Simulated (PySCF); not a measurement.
# CHBr₃: a look at the electrons

Aim: take CHBr₃ and analyse its density (charges, bond critical points, surface potential), see where an electron leaves and enters and measure its response to a uniform field.

The runs use PySCF 2.14.0; levels as typed in each script, gas phase, geometry from GFN2-xTB.

### 1 The system as given

5 atoms, charge 0, spin multiplicity 1.

Bond lengths: Br1–C2 1.942 Å, C2–Br3 1.942 Å, C2–Br4 1.942 Å, C2–H5 1.089 Å. Angles: Br1–C2–Br3 110.8°, Br1–C2–Br4 110.8°, Br1–C2–H5 108.1°, Br3–C2–Br4 110.8°, Br3–C2–H5 108.1°, Br4–C2–H5 108.1°.

Coordinates:

```mol
CHBr3
  3D, bonds by distance, orders not assigned

  5  4  0  0  0  0  0  0  0  0999 V2000
    1.7823   -0.4773   -0.0475 Br  0  0
    0.0000    0.0000    0.5568 C   0  0
   -1.3046   -1.3049   -0.0475 Br  0  0
   -0.4778    1.7822   -0.0475 Br  0  0
   -0.0001   -0.0002    1.6460 H   0  0
  1  2  8  0
  2  3  8  0
  2  4  8  0
  2  5  8  0
M  END
```

### 2 Density, bond paths and surface potential (wB97X/def2-tzvp)

Contents of input.py:

```python
import numpy as np
from pyscf import gto, scf, dft
from pyscf.scf import atom_ks, atom_hf
from scipy.linalg import block_diag

def solve(mol, dm0=None, hcore=None):
    mf = (dft.UKS if mol.spin else dft.RKS)(mol, xc='wb97x')
    mf.grids.level = 3
    mf = mf.density_fit(auxbasis='def2-universal-jkfit')
    mf.conv_tol, mf.max_cycle = 1e-8, 80
    if hcore is not None:
        mf.get_hcore = lambda *args: hcore
    mf.kernel(dm0)
    if not mf.converged:
        mf = mf.newton().run(mf.mo_coeff, mf.mo_occ, max_cycle=30)
    assert mf.converged, 'SCF not converged'
    return mf

mol = gto.M(atom='''
Br     1.78234    -0.47734    -0.04749
C      0.00001     0.00004     0.55680
Br    -1.30456    -1.30485    -0.04750
Br    -0.47777     1.78218    -0.04749
H     -0.00006    -0.00019     1.64602
''', basis='def2-tzvp', charge=0, spin=0, verbose=4)
mf = solve(mol)
mf.analyze()
# spherically averaged free atoms, for the promolecule
atm = atom_ks.get_atm_nrks(mol, xc='wb97x')
pro = block_diag(*[(atm[a[0]][2] * atm[a[0]][3]) @ atm[a[0]][2].T for a in mol._atom])
np.savez('result.npz', e=mf.e_tot, c=mf.mo_coeff, occ=mf.mo_occ, eps=mf.mo_energy, pro=pro, dip=mf.dip_moment(verbose=0), s2=mf.spin_square()[0])
```

Started as:

```console
$ OMP_NUM_THREADS=1 python input.py
```

### 4 Removing and adding an electron (wB97X/def2-tzvp)

Contents of input.py:

```python
import numpy as np
from pyscf import gto, scf, dft
from pyscf.scf import atom_ks, atom_hf
from scipy.linalg import block_diag

def solve(mol, dm0=None, hcore=None):
    mf = (dft.UKS if mol.spin else dft.RKS)(mol, xc='wb97x')
    mf.grids.level = 3
    mf = mf.density_fit(auxbasis='def2-universal-jkfit')
    mf.conv_tol, mf.max_cycle = 1e-8, 80
    if hcore is not None:
        mf.get_hcore = lambda *args: hcore
    mf.kernel(dm0)
    if not mf.converged:
        mf = mf.newton().run(mf.mo_coeff, mf.mo_occ, max_cycle=30)
    assert mf.converged, 'SCF not converged'
    return mf

mol = gto.M(atom='''
Br     1.78234    -0.47734    -0.04749
C      0.00001     0.00004     0.55680
Br    -1.30456    -1.30485    -0.04750
Br    -0.47777     1.78218    -0.04749
H     -0.00006    -0.00019     1.64602
''', basis='def2-tzvp', charge=0, spin=0, verbose=4)
mf = solve(mol)
out = dict(e0=mf.e_tot, dm0=mf.make_rdm1(), c=mf.mo_coeff, occ=mf.mo_occ, eps=mf.mo_energy)
for name, dq, spin in [('cation', 1, 1)]:
    ion = mol.copy().set(charge=mol.charge + dq, spin=spin).build()
    mi = solve(ion)
    if spin and dq > 0 and mol.nao < 130:
        c, _, stable, _ = mi.stability(return_status=True)
        if not stable:
            mi = solve(ion, mi.make_rdm1(c, mi.mo_occ))
    print(name, 'vertical energy change / eV', (mi.e_tot - mf.e_tot) * 27.211386)
    out.update({'e_' + name: mi.e_tot, 'dm_' + name: mi.make_rdm1(), 's2_' + name: mi.spin_square()[0], 'eps_' + name: mi.mo_energy, 'occ_' + name: mi.mo_occ})
# spherically averaged free atoms, for the promolecule
atm = atom_ks.get_atm_nrks(mol, xc='wb97x')
pro = block_diag(*[(atm[a[0]][2] * atm[a[0]][3]) @ atm[a[0]][2].T for a in mol._atom])
np.savez('result.npz', pro=pro, **out)
```

### 6 Response to an electric field (wB97X/def2-tzvp)

Contents of input.py:

```python
import numpy as np
from pyscf import gto, scf, dft
from pyscf.scf import atom_ks, atom_hf
from scipy.linalg import block_diag

def solve(mol, dm0=None, hcore=None):
    mf = (dft.UKS if mol.spin else dft.RKS)(mol, xc='wb97x')
    mf.grids.level = 3
    mf = mf.density_fit(auxbasis='def2-universal-jkfit')
    mf.conv_tol, mf.max_cycle = 1e-8, 80
    if hcore is not None:
        mf.get_hcore = lambda *args: hcore
    mf.kernel(dm0)
    if not mf.converged:
        mf = mf.newton().run(mf.mo_coeff, mf.mo_occ, max_cycle=30)
    assert mf.converged, 'SCF not converged'
    return mf

mol = gto.M(atom='''
Br     1.78234    -0.47734    -0.04749
C      0.00001     0.00004     0.55680
Br    -1.30456    -1.30485    -0.04750
Br    -0.47777     1.78218    -0.04749
H     -0.00006    -0.00019     1.64602
''', basis='def2-tzvp', charge=0, spin=0, verbose=4)
field = np.array([0.004, 0.0, 0.0])  # atomic units
mol.set_common_orig(mol.atom_charges() @ mol.atom_coords() / mol.atom_charges().sum())
mf = solve(mol)
out = dict(dm0=mf.make_rdm1(), d0=mf.dip_moment(unit='AU'), e0=mf.e_tot)
for name, sign in (('p', 1), ('m', -1)):
    h = mf.get_hcore() + sign * np.einsum('x,xij->ij', field, mol.intor('int1e_r'))
    mi = solve(mol, mf.make_rdm1(), h)
    out.update({'dm' + name: mi.make_rdm1(), 'd' + name: mi.dip_moment(unit='AU'), 'e' + name: mi.e_tot})
# spherically averaged free atoms, for the promolecule
atm = atom_ks.get_atm_nrks(mol, xc='wb97x')
pro = block_diag(*[(atm[a[0]][2] * atm[a[0]][3]) @ atm[a[0]][2].T for a in mol._atom])
np.savez('result.npz', pro=pro, **out)
```

(Steps that only read results are left out.)

What does the calculation give? Wanted: dipole moment; HOMO, LUMO; vertical ionisation energy; polarisability along the field.

The runs gave:

```
                                        quantity            value
                 dipole moment (wB97X/def2-tzvp)           0.95 D
                    HOMO, LUMO (wB97X/def2-tzvp)  -10.45, 0.30 eV
    vertical ionisation energy (wB97X/def2-tzvp)         10.54 eV
polarisability along the field (wB97X/def2-tzvp)       79.5 bohr³
```

In words: At wB97X/def2-tzvp: The highest Hirshfeld charge is on H5 (+0.06 e), the lowest on C2 (−0.03 e). Against the measured dipole moment of CHBr3, 0.99 D (NIST CCCBDB Release 22 (SRD 101), experimental dipoles), the calculated 0.95 D is off by -0.04 D. The geometry is from GFN2-xTB, and vibration is left out. The ionisation energy from two SCF runs, 10.54 eV, lies 0.1 eV above −ε(HOMO) = 10.45 eV of the same level, wB97X/def2-tzvp. The geometry was not optimised at these levels.

**Sources of the measured values.**

From NIST CCCBDB Release 22 (SRD 101), experimental dipoles, for the gas of CHBr3: dipole moment 0.99 D.

Cost: 3 timed runs behind this (inputs of 5 atoms) took 34 to 97 s of wall time each, on one thread of Arm Neoverse V2. The hosts were shared, so the times are rough.
